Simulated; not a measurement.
# Cu8O: normal modes, part 3 of 3

Aim: for Cu8O, relax the cell and get the zone-centre phonons.

DFT r2SCAN, scalar-relativistic, plane waves, PAW.

**5. Harmonic modes of this cell**

The input, input.yaml:

```yaml
crystal:
  lattice:
    - [3.0686082194, -3.0994437208, 0.0]
    - [3.0686082194, 3.0994437208, 0.0]
    - [0.0, 0.0, 5.425415179]
  atoms:
    - { symbol: Cu, position: [0.7901845231, 0.7901845231, 0.5] }
    - { symbol: Cu, position: [0.2098154769, 0.2098154769, 0.5] }
    - { symbol: Cu, position: [0.8123611555, 0.8123611555, 0.0] }
    - { symbol: Cu, position: [0.1876388445, 0.1876388445, 0.0] }
    - { symbol: Cu, position: [0.2772003172, 0.7227996828, 0.2738284765] }
    - { symbol: Cu, position: [0.2772003172, 0.7227996828, 0.7261715235] }
    - { symbol: Cu, position: [0.7227996828, 0.2772003172, 0.7261715235] }
    - { symbol: Cu, position: [0.7227996828, 0.2772003172, 0.2738284765] }
    - { symbol: O, position: [0.5, 0.5, 0.0] }
basis:
  ecutwfc: 500
kpoints:
  mp_grid: { grid: [10, 10, 8] }
hamiltonian:
  xc: r2scan
scf:
  occupations: { method: gaussian, width: 0.15 }
output:
  eigenvalues: true
phonons:
  method: fd
  supercell: [1, 1, 1]
  amplitude: 0.02
  eigenvectors: true
  dielectric: false
```

On the command line:

```
> dft run input.yaml --threads 2 --pin off --max-ram 5120MiB --backend cpu --events-out ev --progress --plain --runs-dir out
```

Output:

```text
Warning: RAYON_NUM_THREADS=2 ignored (pool sized by the plan → 2); use --threads N
Engine: dft, x86_64-unknown-linux-gnu
Pseudopotentials: kind: paw
Pseudopotential: Cu, paw, valence charge 19, recommended cutoff 500 eV (meta_gga), Cu.paw
Pseudopotential: O, paw, valence charge 6, recommended cutoff 500 eV (meta_gga), O.paw
Functional definition: r2SCAN
  parameter k0 = 0.174
  parameter k1 = 0.065
  parameter a1 = 4.9479
  exchange = r2scan_x(k0 = k0, k1 = k1, a1 = a1)
  correlation = r2scan_c
Crystal: 9 atoms, lattice volume = 103.202 Å³
Basis set: ecut = 500 eV, 2603 PW (Γ), exchange–correlation on 288×288×360 points (729 copies of the dense FFT grid, shifted against one another)
Bands: 95, of which v1, the nominal top of the filled ones, is band 79 counted from 1 (78 counted from 0)
Symmetry: 8 space group operations
k-points: 155 of 800
Non-local potential: Cu, projectors of the file, l = 0: 3, l = 1: 2, l = 2: 3, l = 3: 1
Non-local potential: O, projectors of the file, l = 0: 2, l = 1: 2, l = 2: 1
PAW form: soft (Blöchl's): semilocal exchange-correlation on the pseudo side does not see the compensation charge
PAW frozen core: Cu, regenerated for the run's functional (the file was generated under x = pbe(κ = 0.804, μ = 0.2195149727645171), c = pbe(β = 0.06672455060314922))
PAW frozen core: O, regenerated for the run's functional (the file was generated under x = pbe(κ = 0.804, μ = 0.2195149727645171), c = pbe(β = 0.06672455060314922))
PAW one-centre angular grid: Cu, 590 points (default); XC on 160 Gauss nodes
PAW one-centre angular grid: O, 302 points (default); XC on 160 Gauss nodes
Initial density: superposition of atomic densities (neutral atoms: chi_scale 0, normalization atom), corrected by the library's trained network
Initial wavefunctions: pseudopotential atomic-orbital guess
Functional: x = r2scan, c = r2scan; τ floored in thin density (d = 2e-4 eV/Å³)
SCF iter   1: F=—  HF=-53616.450457 eV  |F-HF|=—  |Δ(HF+E_count)|=         —  Δρ=4.27e-2  dr2=1.09e0  dr2_τ=4.42e-2  ethr=1.77e-3  ⟨swp⟩=5.0  Hψ=45034  notcnv=0  defer=481
preconditioner: auto → Kerker (q_TF=auto, 2.929 Å⁻¹)  [metal: Δε(μ)=0.012 eV  Ē_g=10.937 eV  σ=0.150 eV  W_gap=0.05  n_scr=40 (ndim 8)  ℏωp=35.4 eV  f_vac=0.000  D(μ)=1.72/eV (n_scr^D=6)]
SCF iter   2: F=—  HF=-53616.352499 eV  |F-HF|=—  |Δ(HF+E_count)|=   9.80e-2  Δρ=1.34e-2  dr2=8.07e-2  dr2_τ=1.29e-2  ethr=6.92e-4  ⟨swp⟩=2.0  Hψ=24477  notcnv=0  defer=1477
SCF iter   3: F=—  HF=-53616.291733 eV  |F-HF|=—  |Δ(HF+E_count)|=   6.08e-2  Δρ=1.02e-2  dr2=8.90e-2  dr2_τ=7.18e-4  ethr=5.11e-5  ⟨swp⟩=2.0  Hψ=26186  notcnv=0  defer=1477
SCF iter   4: F=—  HF=-53616.274326 eV  |F-HF|=—  |Δ(HF+E_count)|=   1.74e-2  Δρ=3.37e-3  dr2=1.08e-2  dr2_τ=2.23e-4  ethr=5.11e-5  ⟨swp⟩=1.0  Hψ=17063  notcnv=0  defer=1467
SCF iter   5: F=—  HF=-53616.274777 eV  |F-HF|=—  |Δ(HF+E_count)|=   4.51e-4  Δρ=2.81e-3  dr2=8.93e-3  dr2_τ=7.35e-5  ethr=6.84e-6  ⟨swp⟩=2.0  Hψ=25489  notcnv=0  defer=1467
SCF iter   6: F=—  HF=-53616.275034 eV  |F-HF|=—  |Δ(HF+E_count)|=   2.57e-4  Δρ=1.15e-3  dr2=2.43e-3  dr2_τ=3.92e-5  ethr=5.65e-6  ⟨swp⟩=2.3  Hψ=18315  notcnv=0  defer=1467
SCF iter   7: F=—  HF=-53616.274885 eV  |F-HF|=—  |Δ(HF+E_count)|=   1.49e-4  Δρ=6.62e-4  dr2=6.08e-4  dr2_τ=1.30e-5  ethr=1.54e-6  ⟨swp⟩=2.0  Hψ=20536  notcnv=0  defer=1467
SCF iter   8: F=—  HF=-53616.274888 eV  |F-HF|=—  |Δ(HF+E_count)|=   2.79e-6  Δρ=5.94e-4  dr2=3.55e-4  dr2_τ=5.01e-6  ethr=3.85e-7  ⟨swp⟩=2.0  Hψ=20016  notcnv=0  defer=1467
SCF iter   9: F=—  HF=-53616.274857 eV  |F-HF|=—  |Δ(HF+E_count)|=   3.07e-5  Δρ=1.80e-4  dr2=4.42e-5  dr2_τ=7.36e-7  ethr=2.24e-7  ⟨swp⟩=2.0  Hψ=18288  notcnv=0  defer=1467
SCF iter  10: F=—  HF=-53616.274866 eV  |F-HF|=—  |Δ(HF+E_count)|=   8.71e-6  Δρ=8.02e-5  dr2=6.91e-6  dr2_τ=1.11e-7  ethr=2.80e-8  ⟨swp⟩=2.0  Hψ=20519  notcnv=0  defer=1467
[... 8 lines left out ...]
SCF 1 converged in 18 iterations: F = -53616.274872 eV  dr2 = 2.65e-10
Initial density: handed on by an earlier stage of this run
Initial wavefunctions: those handed on with the density
[... 2 lines left out ...]
preconditioner: auto → Kerker (q_TF=auto, 2.929 Å⁻¹)  [metal: Δε(μ)=0.002 eV  Ē_g=10.738 eV  σ=0.150 eV  W_gap=0.01  n_scr=40 (ndim 8)  ℏωp=35.4 eV  f_vac=0.000  D(μ)=1.76/eV (n_scr^D=6)]
[... 1 line left out ...]
SCF 2 converged in 2 iterations: F = -53616.274872 eV  dr2 = 2.49e-10
Symmetry: 4 space group operations
k-points: 155 of 800 (time reversal used)
[... 16 lines left out ...]
SCF 3 converged in 15 iterations: F = -53616.271751 eV  dr2 = 4.62e-11
Symmetry: 2 space group operations
k-points: 227 of 800 (time reversal used)
[... 12 lines left out ...]
SCF iter  12: F=—  HF=-53616.273606 eV  |F-HF|=—  |Δ(HF+E_count)|=   1.21e-9  Δρ=2.20e-6  dr2=4.29e-9  dr2_τ=9.55e-11  ethr=6.94e-12  ⟨swp⟩=2.0  Hψ=28711  notcnv=0  defer=2
SCF iter  13: F=—  HF=-53616.273606 eV  |F-HF|=—  |Δ(HF+E_count)|=   1.46e-9  Δρ=1.02e-6  dr2=1.11e-9  dr2_τ=1.43e-11  ethr=2.71e-12  ⟨swp⟩=2.0  Hψ=29832  notcnv=0  defer=2
SCF iter  14: F=—  HF=-53616.273606 eV  |F-HF|=—  |Δ(HF+E_count)|=  3.57e-10  Δρ=5.90e-7  dr2=3.43e-10  dr2_τ=5.98e-12  ethr=1.00e-12  ⟨swp⟩=2.0  Hψ=29626  notcnv=0  defer=2
SCF iter  15: F=—  HF=-53616.273606 eV  |F-HF|=—  |Δ(HF+E_count)|=  8.73e-11  Δρ=5.27e-7  dr2=2.04e-10  dr2_τ=2.21e-12  ethr=1.00e-12  ⟨swp⟩=2.0  Hψ=27977  notcnv=0  defer=2
SCF iter  16: F=-53616.273606 eV  HF=-53616.273606 eV  |F-HF|=3.64e-11  |Δ(HF+E_count)|=  1.46e-11  Δρ=1.80e-7  dr2=4.03e-11  dr2_τ=8.95e-13  ethr=1.00e-12  ⟨swp⟩=3.0  Hψ=69305  notcnv=0
SCF 4 converged in 16 iterations: F = -53616.273606 eV  dr2 = 4.03e-11
iter 1 solved again at ethr=7.11e-7 eV; its pass at ethr=3.10e-3 eV (dr2=1.12e-3 eV) is discarded
SCF iter   1: F=—  HF=-53616.271535 eV  |F-HF|=—  |Δ(HF+E_count)|=         —  Δρ=1.03e-3  dr2=1.12e-3  dr2_τ=6.78e-5  ethr=7.11e-7  ⟨swp⟩=2.4  Hψ=67334  notcnv=0  defer=19
preconditioner: auto → Kerker (q_TF=auto, 2.929 Å⁻¹)  [metal: Δε(μ)=0.006 eV  Ē_g=10.738 eV  σ=0.150 eV  W_gap=0.02  n_scr=40 (ndim 8)  ℏωp=35.4 eV  f_vac=0.000  D(μ)=1.76/eV (n_scr^D=6)]
SCF iter   2: F=—  HF=-53616.271595 eV  |F-HF|=—  |Δ(HF+E_count)|=   6.02e-5  Δρ=6.52e-4  dr2=2.88e-4  dr2_τ=8.13e-6  ethr=7.10e-7  ⟨swp⟩=2.0  Hψ=25497  notcnv=0  defer=19
SCF iter   3: F=—  HF=-53616.271550 eV  |F-HF|=—  |Δ(HF+E_count)|=   4.50e-5  Δρ=4.36e-4  dr2=2.38e-4  dr2_τ=2.53e-6  ethr=1.82e-7  ⟨swp⟩=2.0  Hψ=25503  notcnv=0  defer=19
SCF iter   4: F=—  HF=-53616.271526 eV  |F-HF|=—  |Δ(HF+E_count)|=   2.36e-5  Δρ=1.72e-4  dr2=6.20e-5  dr2_τ=8.90e-7  ethr=1.51e-7  ⟨swp⟩=1.1  Hψ=13293  notcnv=0  defer=19
Step cancelled. What follows is not a result of the run: it is the report of the last solve that finished, which converged after 16 SCF iterations.
Free energy (F): -53616.273606 eV
Harris-Foulkes:  -53616.273606 eV  (|F-HF|=3.64e-11)
Internal energy: -53616.253827 eV  (E = F + TS)
E sigma→0 (E₀):  -53616.263716 eV
Entropy (-TS):   -0.019779 eV (-2.198 meV/atom)
Fermi energy:    15.849686 eV
--- Per-component energies (eV) ---
  E_band       = -3167.730026
  E_kinetic    = 2574.169515
  E_local      = -33673.615049  (includes V_loc(G=0)·N_el)
  E_nonlocal   = 3233.833427
  E_hartree    = 14857.874561
  E_xc         = -739.725790
  E_vxc        = -1095.640263  (∫ρ·V_xc dr)
  E_paw        = -13603.266726  (= ΣΔE_a)
  E_vpaw       = -3999.442455  (= ΣTr[D̂ρ^β])
  E_aug_tail   = 0.002213  (compensation charges beyond the density's cutoff)
  E_vtau       = 77.213252  (kinetic-family band-sum trace: ∫τ·v_τ [+ j·A + Jᵃ·Aᵃ] dr)
  E_ewald      = -26263.085174
  E_core_change = -2.440805  (= ΣΔE_core)
  E_smearing   = -0.019779  (= −TS)
  E_closure    = -0.000000  (closes the sum)
  Σ components = -53616.273606   (vs F -53616.273606, Δ=0.00e0)
--- Forces (eV/Å), atoms counted from 1 ---
  atom   1  Cu     0.00539341    -0.00040103     0.01210403
  atom   2  Cu    -0.00539341    -0.00040103     0.01210403
  atom   3  Cu     0.00570780     0.00944785    -0.01060888
  atom   4  Cu    -0.00570780     0.00944785    -0.01060888
  atom   5  Cu     0.00000000     0.05023238     0.03853182
  atom   6  Cu     0.00000000    -0.00661478     0.01249714
  atom   7  Cu     0.00000000     0.03531914     0.05828658
  atom   8  Cu     0.00000000    -0.01408351    -0.01589610
  atom   9  O      0.00000000    -0.08294992    -0.09641272
  max |Σ_I F_I| component: 3.05e-6 eV/Å
End of that report.
Error: SIGTERM received: cancelled by the caller after 4 completed SCF iterations
```

Wall time 9.8 min (2 threads of Oxide Virtual Turin-like (Zen 5), shared host).

It was stopped at the time limit.

**6. Outcome**

This closing draws on all 3 parts. Changes of volume or cell count from the first structure of part 1.

| quantity | value |
| --- | --- |
| relaxed cell (conventional) | a = 6.137 Å, b = 6.199 Å, c = 5.425 Å, α = 90.00°, β = 90.00°, γ = 90.00° |
| space group (0.01 Å) | Cmmm (No. 65) |
| volume | 11.47 Å³/atom |
| formation energy (elements from runs with the same settings, not shown) | -0.04 eV/atom |
| zone-centre modes of this cell by finite displacements | timeout |

In words: The cell shrank by 2.7 % in volume on relaxing. This part did not finish, so it gives no result. A spin-polarised run here lost its starting moments, which speaks against magnetism, though one start doesn't rule it out.
